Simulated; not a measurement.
**Ta3N: normal modes**

The task, for Ta3N: relax the cell and get the zone-centre phonons.

Program: an electronic-structure code. Level of theory: DFT PBEsol, scalar-relativistic, plane waves, PAW. These are calculated values, not measurements.

## (1) The structure to begin with

Symmetry: P-3m1, No. 164, trigonal system. Conventional cell: a = 3.032 Å, b = 3.032 Å, c = 7.524 Å, α = 90.00°, β = 90.00°, γ = 120.00°. Ta (site symmetry -3m) is surrounded by 12 Ta at 3.01 to 3.03 Å. Around Ta (site symmetry 3m) lie 3 N at 2.19 Å. N (site symmetry -3m) has 6 Ta at 2.19 Å as nearest neighbours.

Coordinates:

```cif
data_structure
_symmetry_space_group_name_H-M 'P 1'
_symmetry_Int_Tables_number 1
_cell_length_a 3.0322
_cell_length_b 3.0322
_cell_length_c 7.5241
_cell_angle_alpha 90.000
_cell_angle_beta 90.000
_cell_angle_gamma 120.000
_cell_volume 59.91
loop_
_atom_site_label
_atom_site_type_symbol
_atom_site_fract_x
_atom_site_fract_y
_atom_site_fract_z
_atom_site_occupancy
Ta1 Ta 0.00000 0.00000 0.50000 1
Ta2 Ta 0.33333 0.66667 0.17393 1
Ta3 Ta 0.66667 0.33333 0.82607 1
N1 N 0.00000 0.00000 0.00000 1
```

Source of the structure: the Materials Project (structure only).

## (2) Quick check of gap, pressure and forces

Input file input.yaml:

```yaml
crystal:
  lattice:
    - [3.0322239879, 0.0, 0.0]
    - [-1.516111994, 2.6259830035, 0.0]
    - [0.0, 0.0, 7.524137]
  atoms:
    - { symbol: Ta, position: [0.0, 0.0, 0.5] }
    - { symbol: Ta, position: [0.33333333, 0.66666667, 0.17393] }
    - { symbol: Ta, position: [0.66666667, 0.33333333, 0.82607] }
    - { symbol: "N", position: [0.0, 0.0, 0.0] }
basis:
  ecutwfc: 420
kpoints:
  mp_grid: { grid: [6, 6, 4] }
hamiltonian:
  xc: pbesol
scf:
  occupations: { method: gaussian, width: 0.1 }
output:
  forces: true
  stress: true
  eigenvalues: true
```

Started as:

```sh
$ dft run input.yaml --threads 1 --pin off --max-ram 2560MiB --backend cpu --events-out ev --progress --plain --runs-dir out
```

Standard output:

```text
[... 31 lines left out ...]
SCF 1 converged in 6 iterations: F = -29800.099789 eV  dr2 = 1.00e-8
SCF converged after 6 iterations
Free energy (F): -29800.099789 eV
Harris-Foulkes:  -29800.099789 eV  (|F-HF|=3.23e-9)
Internal energy: -29800.083081 eV  (E = F + TS)
E sigma→0 (E₀):  -29800.091435 eV
Entropy (-TS):   -0.016708 eV (-4.177 meV/atom)
Fermi energy:    18.734615 eV
--- Per-component energies (eV) ---
  E_band       = -307.191610
  E_kinetic    = 1227.275614
  E_local      = -1900.074119  (includes V_loc(G=0)·N_el)
  E_nonlocal   = 95.232233
  E_hartree    = 660.773250
  E_xc         = -710.283499
  E_vxc        = -687.179581  (∫ρ·V_xc dr)
  E_paw        = -24939.443530  (= ΣΔE_a)
  E_vpaw       = -363.991171  (= ΣTr[D̂ρ^β])
  E_aug_tail   = 0.000516  (compensation charges beyond the density's cutoff)
  E_ewald      = -4234.232586
  E_core_change = 0.669038  (= ΣΔE_core)
  E_smearing   = -0.016708  (= −TS)
  E_closure    = -0.000000  (closes the sum)
  Σ components = -29800.099789   (vs F -29800.099789, Δ=0.00e0)
--- Forces (eV/Å), atoms counted from 1 ---
  atom   1  Ta    -0.00000000    -0.00000000     0.00000000
  atom   2  Ta     0.00000000    -0.00000000    -0.31229748
  atom   3  Ta    -0.00000000     0.00000000     0.31229748
  atom   4  N     -0.00000000     0.00000000     0.00000000
  max |Σ_I F_I| component: 5.55e-17 eV/Å
--- Stress (GPa, compression-positive) ---
       -8.309780       0.000000      -0.000000
        0.000000      -8.309780       0.000000
       -0.000000       0.000000      -5.591973
  P = ⅓ Tr σ = -7.4038 GPa (-74.038 kbar)
--- Band table (eV; the first three rows and the last of 24) ---
  k-point 0: bands = ["-49.5815", "-49.5550", "-48.9389", "-16.4071", "-16.1040", "-15.8074", "-15.8074", "-15.7780", "-15.7780", "-15.2770", "-15.0937", "-15.0937", "1.6290", "10.1389", "12.0031", "13.2344", "13.2344", "15.1478", "17.3422", "18.1766", "18.1766", "18.3886", "18.9969", "18.9969", "19.6081", "20.5104", "20.5104"]
  k-point 1: bands = ["-49.5810", "-49.5555", "-48.9388", "-16.4548", "-16.0276", "-15.8086", "-15.8086", "-15.7767", "-15.7767", "-15.3062", "-15.0938", "-15.0938", "1.6381", "9.9830", "12.2758", "13.2318", "13.2318", "15.0654", "17.3012", "18.0517", "18.2696", "18.2696", "19.1214", "19.1214", "19.7709", "20.2096", "20.2096"]
  k-point 2: bands = ["-49.5805", "-49.5561", "-48.9388", "-16.4905", "-15.9594", "-15.8098", "-15.8098", "-15.7755", "-15.7755", "-15.3395", "-15.0939", "-15.0939", "1.6471", "9.8520", "12.5440", "13.2289", "13.2289", "14.9476", "17.4801", "17.5654", "18.3836", "18.3836", "19.2795", "19.2795", "19.8912", "19.9588", "19.9588"]
  k-point 23: bands = ["-49.5112", "-49.5112", "-48.8869", "-16.4393", "-16.3356", "-16.3356", "-16.2589", "-16.0032", "-16.0032", "-15.5245", "-15.5245", "-15.2900", "2.5795", "11.3868", "11.3868", "12.4878", "16.2015", "16.2015", "16.3004", "17.2680", "17.3177", "17.3177", "19.0950", "19.0950", "21.7069", "21.7069", "23.2945"]
```

It took 1.9 s on 1 thread of Arm Neoverse V2, shared host; peak memory 0.33 GiB.

The probe gives pressure -7.4 GPa, largest force 0.31 eV/Å, gap on this mesh none (metal). By this gap the next run takes a mesh of 18×18×6.

## (3) The relaxation

input.yaml: that of step 2 with these lines changed.

```diff
@@ -13,3 +13,3 @@
 kpoints:
-  mp_grid: { grid: [6, 6, 4] }
+  mp_grid: { grid: [18, 18, 6] }
 hamiltonian:
@@ -22 +22,6 @@
   eigenvalues: true
+relax:
+  adjacent_minimum: "off"
+  f_tol: 0.005
+  max_steps: 80
+  cell: { stress_tol: 0.05 }
```

Started as:

```sh
$ dft run input.yaml --threads 1 --pin off --max-ram 2560MiB --backend cpu --events-out ev --progress --plain --runs-dir out
```

Standard output:

```text
Warning: RAYON_NUM_THREADS=1 ignored (pool sized by the plan → 1); use --threads N
Engine: dft, aarch64-unknown-linux-gnu
Pseudopotentials: kind: paw
Pseudopotential: Ta, paw, valence charge 13, recommended cutoff 420 eV (normal), Ta.paw
Pseudopotential: N, paw, valence charge 5, recommended cutoff 420 eV (normal), N.paw
Functional definition: PBEsol
  exchange = pbesol_x
  correlation = pbesol_c
Crystal: 4 atoms, lattice volume = 59.911 Å³
Basis set: ecut = 420 eV, 1189 PW (Γ), exchange–correlation on 48×48×108 points (8 copies of the dense FFT grid, shifted against one another)
Bands: 27, of which v1, the nominal top of the filled ones, is band 22 counted from 1 (21 counted from 0)
Symmetry: 12 space group operations
Space group: P-3m1 (ITA 164), of the structure as read, at distance tolerance 3.9e-5 Å
k-points: 202 of 1944
Non-local potential: Ta, projectors of the file, l = 0: 3, l = 1: 2, l = 2: 2, l = 3: 1
Non-local potential: N, projectors of the file, l = 0: 2, l = 1: 2, l = 2: 1
PAW form: soft (Blöchl's): semilocal exchange-correlation on the pseudo side does not see the compensation charge
PAW frozen core: Ta, regenerated for the run's functional, and the local potential with it (the file was generated under x = pbe(κ = 0.804, μ = 0.2195149727645171), c = pbe(β = 0.06672455060314922))
PAW frozen core: N, regenerated for the run's functional, and the local potential with it (the file was generated under x = pbe(κ = 0.804, μ = 0.2195149727645171), c = pbe(β = 0.06672455060314922))
PAW one-centre angular grid: Ta, 590 points (default); XC on 64 Gauss nodes
PAW one-centre angular grid: N, 110 points (default); XC on 64 Gauss nodes
Initial density: superposition of atomic densities (neutral atoms: chi_scale 0, normalization atom), corrected by the library's trained network
Initial wavefunctions: pseudopotential atomic-orbital guess
Functional: x = pbesol(κ = 0.804, μ = 0.12345679012345678), c = pbesol(β = 0.046)
SCF iter   1: F=—  HF=-29800.132217 eV  |F-HF|=—  |Δ(HF+E_count)|=         —  Δρ=9.96e-3  dr2=1.08e-1  ethr=1.77e-3  ⟨swp⟩=5.0  Hψ=22610  notcnv=0
preconditioner: auto → Kerker (q_TF=auto, 2.591 Å⁻¹)  [metal: Δε(μ)=0.012 eV  Ē_g=6.828 eV  σ=0.100 eV  W_gap=0.07  n_scr=24 (ndim 8)  ℏωp=21.5 eV  f_vac=0.000  D(μ)=3.27/eV (n_scr^D=36)]
SCF iter   2: F=—  HF=-29800.119826 eV  |F-HF|=—  |Δ(HF+E_count)|=   1.24e-2  Δρ=4.28e-3  dr2=8.82e-3  ethr=2.45e-4  ⟨swp⟩=1.0  Hψ=7071  notcnv=0
SCF iter   3: F=—  HF=-29800.118262 eV  |F-HF|=—  |Δ(HF+E_count)|=   1.56e-3  Δρ=2.09e-3  dr2=2.30e-3  ethr=2.00e-5  ⟨swp⟩=1.0  Hψ=5414  notcnv=0
SCF iter   4: F=—  HF=-29800.117592 eV  |F-HF|=—  |Δ(HF+E_count)|=   6.71e-4  Δρ=3.29e-4  dr2=8.96e-5  ethr=5.23e-6  ⟨swp⟩=2.0  Hψ=6549  notcnv=0
SCF iter   5: F=—  HF=-29800.117579 eV  |F-HF|=—  |Δ(HF+E_count)|=   1.26e-5  Δρ=8.53e-5  dr2=5.46e-6  ethr=2.04e-7  ⟨swp⟩=2.0  Hψ=7388  notcnv=0
SCF iter   6: F=—  HF=-29800.117578 eV  |F-HF|=—  |Δ(HF+E_count)|=   1.11e-6  Δρ=1.20e-5  dr2=1.67e-7  ethr=1.24e-8  ⟨swp⟩=2.0  Hψ=6791  notcnv=0
SCF iter   7: F=-29800.117578 eV  HF=-29800.117578 eV  |F-HF|=3.68e-9  |Δ(HF+E_count)|=   2.73e-8  Δρ=2.59e-6  dr2=5.72e-9  ethr=2.27e-10  ⟨swp⟩=5.4  Hψ=19334  notcnv=0
SCF 1 converged in 7 iterations: F = -29800.117578 eV  dr2 = 5.72e-9
relax step   1: F+E_penalty+E_count = -29800.11757802 eV  Δ(F+E_penalty+E_count) = +0.000e0 eV  max|allowed force component| = 3.779e-1 eV/Å  Δτ_max = 0.0000 Å  P = -8.042 GPa  Ω = 59.911 Å³  (7 SCF iters, dr2 threshold 1.00e-7 eV, accepted)
Crystal: 4 atoms, lattice volume = 54.457 Å³
Basis set: ecut = 420 eV, 1057 PW (Γ), exchange–correlation on 48×48×108 points (8 copies of the dense FFT grid, shifted against one another)
Initial density: handed on by an earlier stage of this run
Initial wavefunctions: those handed on with the density
SCF iter   1: F=—  HF=-29800.102585 eV  |F-HF|=—  |Δ(HF+E_count)|=         —  Δρ=1.98e-2  dr2=1.86e0  ethr=3.10e-3  ⟨swp⟩=8.5  Hψ=27198  notcnv=0
preconditioner: auto → Kerker (q_TF=auto, 2.633 Å⁻¹)  [metal: Δε(μ)=0.004 eV  Ē_g=7.157 eV  σ=0.100 eV  W_gap=0.02  n_scr=24 (ndim 8)  ℏωp=22.5 eV  f_vac=0.000  D(μ)=3.50/eV (n_scr^D=36)]
SCF iter   2: F=—  HF=-29799.984007 eV  |F-HF|=—  |Δ(HF+E_count)|=   1.19e-1  Δρ=6.72e-3  dr2=1.62e-1  ethr=3.10e-3  ⟨swp⟩=1.3  Hψ=7144  notcnv=0  defer=1
SCF iter   3: F=—  HF=-29799.967024 eV  |F-HF|=—  |Δ(HF+E_count)|=   1.70e-2  Δρ=3.63e-3  dr2=3.63e-2  ethr=3.69e-4  ⟨swp⟩=1.6  Hψ=5632  notcnv=0  defer=46
SCF iter   4: F=—  HF=-29799.959925 eV  |F-HF|=—  |Δ(HF+E_count)|=   7.10e-3  Δρ=8.07e-4  dr2=5.36e-4  ethr=8.26e-5  ⟨swp⟩=2.0  Hψ=7125  notcnv=0  defer=46
SCF iter   5: F=—  HF=-29799.959795 eV  |F-HF|=—  |Δ(HF+E_count)|=   1.31e-4  Δρ=3.19e-4  dr2=1.00e-4  ethr=1.22e-6  ⟨swp⟩=2.0  Hψ=8294  notcnv=0  defer=44
SCF iter   6: F=—  HF=-29799.959791 eV  |F-HF|=—  |Δ(HF+E_count)|=   3.93e-6  Δρ=9.07e-5  dr2=8.14e-6  ethr=2.28e-7  ⟨swp⟩=2.0  Hψ=7087  notcnv=0  defer=45
SCF iter   7: F=-29799.959790 eV  HF=-29799.959790 eV  |F-HF|=2.73e-7  |Δ(HF+E_count)|=   1.05e-6  Δρ=1.86e-5  dr2=3.77e-7  ethr=9.09e-10  ⟨swp⟩=6.3  Hψ=26061  notcnv=0
SCF 2 converged in 7 iterations: F = -29799.959790 eV  dr2 = 3.77e-7
relax step   2: F+E_penalty+E_count = -29799.95978960 eV  Δ(F+E_penalty+E_count) = +1.578e-1 eV  max|allowed force component| = 6.959e-1 eV/Å  Δτ_max = 0.0461 Å  P = +17.240 GPa  Ω = 54.457 Å³  energy of the carried Pulay correction = +7.550e-3 eV  (7 SCF iters, dr2 threshold 4.00e-7 eV, rejected (line search))
Crystal: 4 atoms, lattice volume = 58.260 Å³
Basis set: ecut = 420 eV, 1093 PW (Γ), exchange–correlation on 48×48×108 points (8 copies of the dense FFT grid, shifted against one another)
SCF iter   1: F=—  HF=-29800.284478 eV  |F-HF|=—  |Δ(HF+E_count)|=         —  Δρ=1.76e-2  dr2=1.65e0  ethr=3.10e-3  ⟨swp⟩=8.4  Hψ=27661  notcnv=0
preconditioner: auto → Kerker (q_TF=auto, 2.604 Å⁻¹)  [metal: Δε(μ)=0.011 eV  Ē_g=7.068 eV  σ=0.100 eV  W_gap=0.06  n_scr=24 (ndim 8)  ℏωp=21.8 eV  f_vac=0.000  D(μ)=2.87/eV (n_scr^D=36)]
SCF iter   2: F=—  HF=-29800.184732 eV  |F-HF|=—  |Δ(HF+E_count)|=   9.97e-2  Δρ=5.56e-3  dr2=1.05e-1  ethr=3.10e-3  ⟨swp⟩=1.1  Hψ=7098  notcnv=0  defer=1
SCF iter   3: F=—  HF=-29800.173524 eV  |F-HF|=—  |Δ(HF+E_count)|=   1.12e-2  Δρ=3.34e-3  dr2=1.87e-2  ethr=2.39e-4  ⟨swp⟩=1.7  Hψ=5656  notcnv=0  defer=32
SCF iter   4: F=—  HF=-29800.168446 eV  |F-HF|=—  |Δ(HF+E_count)|=   5.08e-3  Δρ=6.48e-4  dr2=3.77e-4  ethr=4.25e-5  ⟨swp⟩=2.0  Hψ=7307  notcnv=0  defer=32
SCF iter   5: F=—  HF=-29800.168326 eV  |F-HF|=—  |Δ(HF+E_count)|=   1.20e-4  Δρ=1.04e-4  dr2=7.58e-6  ethr=8.58e-7  ⟨swp⟩=2.0  Hψ=7608  notcnv=0  defer=32
SCF iter   6: F=—  HF=-29800.168333 eV  |F-HF|=—  |Δ(HF+E_count)|=   7.58e-6  Δρ=2.27e-5  dr2=3.50e-7  ethr=1.72e-8  ⟨swp⟩=2.2  Hψ=7945  notcnv=0  defer=32
SCF iter   7: F=—  HF=-29800.168334 eV  |F-HF|=—  |Δ(HF+E_count)|=   7.36e-7  Δρ=4.05e-6  dr2=7.88e-9  ethr=7.95e-10  ⟨swp⟩=2.2  Hψ=7420  notcnv=0  defer=43
SCF iter   8: F=—  HF=-29800.168334 eV  |F-HF|=—  |Δ(HF+E_count)|=   2.16e-9  Δρ=1.06e-6  dr2=7.91e-10  ethr=1.79e-11  ⟨swp⟩=2.1  Hψ=9105  notcnv=0  defer=43
SCF iter   9: F=-29800.168334 eV  HF=-29800.168334 eV  |F-HF|=3.64e-11  |Δ(HF+E_count)|=  1.42e-10  Δρ=2.23e-7  dr2=2.86e-11  ethr=1.00e-12  ⟨swp⟩=4.9  Hψ=24040  notcnv=0
SCF 3 converged in 9 iterations: F = -29800.168334 eV  dr2 = 2.86e-11
relax step   3: F+E_penalty+E_count = -29800.16833405 eV  Δ(F+E_penalty+E_count) = -5.076e-2 eV  max|allowed force component| = 1.624e-1 eV/Å  Δτ_max = 0.0001 Å  P = -1.142 GPa  Ω = 58.260 Å³  energy of the carried Pulay correction = +2.212e-3 eV  (9 SCF iters, accepted)
[... 12 lines left out ...]
relax step   4: F+E_penalty+E_count = -29800.17038394 eV  Δ(F+E_penalty+E_count) = -2.050e-3 eV  max|allowed force component| = 4.628e-2 eV/Å  Δτ_max = 0.0048 Å  P = +0.031 GPa  Ω = 58.042 Å³  energy of the carried Pulay correction = +2.509e-3 eV  (6 SCF iters, dr2 threshold 4.00e-7 eV, accepted)
[... 11 lines left out ...]
relax step   5: F+E_penalty+E_count = -29800.17067657 eV  Δ(F+E_penalty+E_count) = -2.926e-4 eV  max|allowed force component| = 3.160e-2 eV/Å  Δτ_max = 0.0024 Å  P = +0.077 GPa  Ω = 58.055 Å³  energy of the carried Pulay correction = +2.491e-3 eV  (6 SCF iters, dr2 threshold 1.34e-7 eV, accepted)
[... 11 lines left out ...]
relax step   6: F+E_penalty+E_count = -29800.17073136 eV  Δ(F+E_penalty+E_count) = -5.479e-5 eV  max|allowed force component| = 1.516e-3 eV/Å  Δτ_max = 0.0029 Å  P = +0.000 GPa  Ω = 58.099 Å³  energy of the carried Pulay correction = +2.431e-3 eV  (7 SCF iters, dr2 threshold 6.24e-8 eV, accepted)
[... 10 lines left out ...]
relax step   7: F+E_penalty+E_count = -29800.16863831 eV  Δ(F+E_penalty+E_count) = +2.093e-3 eV  max|allowed force component| = 1.434e-3 eV/Å  Δτ_max = 0.0000 Å  P = -0.058 GPa  Ω = 58.099 Å³  stress off target by 5.91e-2 GPa  SCF on the basis re-selected at this cell (its energy is not comparable with the rows above)  (5 SCF iters)
[... 9 lines left out ...]
relax step   8: F+E_penalty+E_count = -29800.16865816 eV  Δ(F+E_penalty+E_count) = -1.985e-5 eV  max|allowed force component| = 3.634e-5 eV/Å  Δτ_max = 0.0000 Å  P = +0.000 GPa  Ω = 58.086 Å³  energy of the carried Pulay correction = +1.753e-5 eV  (4 SCF iters, dr2 threshold 8.72e-9 eV, accepted)
iter 1 solved again at ethr=8.90e-8 eV; its pass at ethr=3.10e-3 eV (dr2=3.91e-5 eV) is discarded
SCF iter   1: F=—  HF=-29800.168645 eV  |F-HF|=—  |Δ(HF+E_count)|=         —  Δρ=1.90e-6  dr2=2.31e-9  ethr=8.90e-8  ⟨swp⟩=3.1  Hψ=36443  notcnv=0
eigensolver tolerance schedule: the retry pair's looser diagonalisation over-reported the residual by 16942.01 of it (diagonalisation noise at 0.95 of the residual, at the tolerance the schedule requests for it); recorded, not acted on — ethr = c·dr2/N_el stays at c = 1.0e-1
SCF iter   2: F=—  HF=-29800.168638 eV  |F-HF|=—  |Δ(HF+E_count)|=   7.03e-6  Δρ=9.95e-7  dr2=5.93e-10  ethr=5.25e-12  ⟨swp⟩=3.1  Hψ=13297  notcnv=0
SCF iter   3: F=—  HF=-29800.168638 eV  |F-HF|=—  |Δ(HF+E_count)|=  8.00e-11  Δρ=4.33e-7  dr2=2.05e-10  ethr=1.35e-12  ⟨swp⟩=1.4  Hψ=5907  notcnv=0
SCF iter   4: F=-29800.168638 eV  HF=-29800.168638 eV  |F-HF|=3.64e-12  |Δ(HF+E_count)|=  5.09e-11  Δρ=1.16e-7  dr2=1.08e-11  ethr=1.00e-12  ⟨swp⟩=3.9  Hψ=20185  notcnv=0
SCF 9 converged in 4 iterations: F = -29800.168638 eV  dr2 = 1.08e-11
relax step   9: F+E_penalty+E_count = -29800.16863775 eV  Δ(F+E_penalty+E_count) = +2.042e-5 eV  max|allowed force component| = 5.348e-5 eV/Å  Δτ_max = 0.0000 Å  P = -0.000 GPa  Ω = 58.086 Å³  stress off target by 5.47e-4 GPa  SCF on the basis re-selected at this cell (its energy is not comparable with the rows above)  (4 SCF iters)
basis re-selected at this cell: Δ(F+E_penalty+E_count) = +2.042e-5 eV, ΔP = -0.000 GPa vs the last step (what re-selecting the basis moved, of the pressure what is left beyond the Pulay correction that the steps carried, after the strain that the cell walked since its last selection, with what the two solves' SCF thresholds leave and, on support functions, any second-order correction that the steps lacked; it is no measure of the basis error at this ecutwfc). This SCF's stress stands 5.47e-4 GPa from its target on what of the cell is left free (relax.cell.stress_tol is 5.00e-2 GPa) and its largest allowed force component is 5.35e-5 eV/Å (relax.f_tol is 5.00e-3 eV/Å): within both
SCF converged after 4 iterations
Free energy (F): -29800.168638 eV
Harris-Foulkes:  -29800.168638 eV  (|F-HF|=3.64e-12)
Internal energy: -29800.151088 eV  (E = F + TS)
E sigma→0 (E₀):  -29800.159863 eV
Entropy (-TS):   -0.017550 eV (-4.388 meV/atom)
Fermi energy:    19.350239 eV
--- Per-component energies (eV) ---
  E_band       = -278.486795
  E_kinetic    = 1232.311702
  E_local      = -1859.230070  (includes V_loc(G=0)·N_el)
  E_nonlocal   = 96.574518
  E_hartree    = 653.131172
  E_xc         = -711.930478
  E_vxc        = -689.330588  (∫ρ·V_xc dr)
  E_paw        = -24940.313494  (= ΣΔE_a)
  E_vpaw       = -365.075221  (= ΣTr[D̂ρ^β])
  E_aug_tail   = 0.000534  (compensation charges beyond the density's cutoff)
  E_ewald      = -4271.364010
  E_core_change = 0.669038  (= ΣΔE_core)
  E_smearing   = -0.017550  (= −TS)
  E_closure    = 0.000000  (closes the sum)
  Σ components = -29800.168638   (vs F -29800.168638, Δ=0.00e0)
--- Forces (eV/Å), atoms counted from 1 ---
  atom   1  Ta    -0.00000000     0.00000000     0.00000000
  atom   2  Ta     0.00000000     0.00000000    -0.00005348
  atom   3  Ta     0.00000000    -0.00000000     0.00005348
  atom   4  N      0.00000000    -0.00000000     0.00000000
  max |Σ_I F_I| component: 1.85e-17 eV/Å
--- Stress (GPa, compression-positive) ---
       -0.000510       0.000000      -0.000000
        0.000000      -0.000510      -0.000000
       -0.000000      -0.000000       0.000547
  P = ⅓ Tr σ = -0.0002 GPa (-0.002 kbar)
--- Band table (eV; the first three rows and the last of 202) ---
  k-point 0: bands = ["-48.8114", "-48.7781", "-48.2250", "-15.7395", "-15.3926", "-15.0194", "-15.0194", "-14.9850", "-14.9850", "-14.5576", "-14.3598", "-14.3598", "2.1316", "10.6095", "12.5550", "13.6866", "13.6866", "15.7665", "17.9761", "18.8225", "18.8225", "18.9800", "19.6389", "19.6389", "20.3558", "21.3044", "21.3044"]
  k-point 1: bands = ["-48.8110", "-48.7785", "-48.2250", "-15.7693", "-15.3444", "-15.0202", "-15.0202", "-14.9841", "-14.9841", "-14.5764", "-14.3598", "-14.3598", "2.1368", "10.5301", "12.6824", "13.6849", "13.6849", "15.7477", "17.9354", "18.8144", "18.8683", "18.8683", "19.6987", "19.6987", "20.4379", "21.1293", "21.1293"]
  k-point 2: bands = ["-48.8103", "-48.7792", "-48.2250", "-15.8156", "-15.2568", "-15.0216", "-15.0216", "-14.9826", "-14.9826", "-14.6188", "-14.3600", "-14.3600", "2.1473", "10.3911", "12.9272", "13.6819", "13.6819", "15.6912", "17.9310", "18.4597", "18.9731", "18.9731", "19.8397", "19.8397", "20.5696", "20.8324", "20.8324"]
  k-point 201: bands = ["-48.7283", "-48.7283", "-48.1651", "-15.7381", "-15.6221", "-15.6221", "-15.5218", "-15.2630", "-15.2630", "-14.8360", "-14.8360", "-14.5874", "3.0842", "11.8793", "11.8793", "13.0256", "16.7714", "16.7714", "16.9106", "17.8829", "17.9345", "17.9345", "19.7540", "19.7540", "22.4448", "22.4448", "24.1813"]
--- Relaxed structure (7 steps of the walk, 6 accepted, 2 SCFs on fresh bases) ---
  F+E_penalty+E_count = -29800.16863775 eV   max|allowed force component| = 5.348e-5 eV/Å   (the final SCF, on the basis selected at the relaxed cell)
  cell:  # Å, volume = 58.0860 Å³
    - [3.0005045962433643, 2.8565530316637054e-11, -3.95019886362965e-18]
    - [-1.5002522981464208, 2.598513204504441, 3.950198863607963e-18]
    - [-9.801992710921697e-18, 5.659183130058835e-18, 7.449925081345592]
  atoms:
    - { symbol: Ta, position: [-3.851859888774472e-34, -1.925929944387236e-34, 0.5] }
    - { symbol: Ta, position: [0.3333333333333334, 0.6666666666666667, 0.17258598599454994] }
    - { symbol: Ta, position: [0.6666666666666667, 0.3333333333333334, 0.82741401400545] }
    - { symbol: N, position: [-1.4156358905701422e-34, -1.1763972386066301e-34, 2.3996895894679134e-35] }
```

Wall time 2.2 min (1 thread of Arm Neoverse V2, shared host); peak memory 0.53 GiB.

The steps of the relaxation:

| step | E - E(step 1) (eV/cell) | largest force component (eV/Å) | pressure (GPa) | volume (Å³) |
| --- | --- | --- | --- | --- |
| 1 | 0.0000 | 0.3779 | -8.04 | 59.91 |
| 2 | 0.1578 | 0.6959 | 17.24 | 54.46 |
| 3 | -0.0508 | 0.1624 | -1.14 | 58.26 |
| 4 | -0.0528 | 0.0463 | 0.03 | 58.04 |
| 5 | -0.0531 | 0.0316 | 0.08 | 58.06 |
| 6 | -0.0532 | 0.0015 | 0.00 | 58.10 |
| 7 | -0.0511 | 0.0014 | -0.06 | 58.10 |
| 8 | -0.0511 | 0.0000 | 0.00 | 58.09 |
| 9 | -0.0511 | 0.0001 | 0.00 | 58.09 |

Step 1 is the start. Steps 7, 9 each repeat the geometry before them on a plane-wave basis chosen anew, so the energy can jump there without any move. Step 2 was tried and not accepted.

|  | before | after | change |
| --- | --- | --- | --- |
| a (Å) | 3.032 | 3.001 | -1.0 % |
| b (Å) | 3.032 | 3.001 | -1.0 % |
| c (Å) | 7.524 | 7.450 | -1.0 % |
| volume (Å³/atom) | 14.98 | 14.52 | -3.0 % |
| shortest distance (Å) | 2.186 | 2.157 | -1.3 % |
| space group (0.01 Å) | P-3m1 | P-3m1 | same |

Forces and stress were held to the start's 12 operations: a distortion of lower symmetry was not tested.

(Part 1 of 2 ends here.)
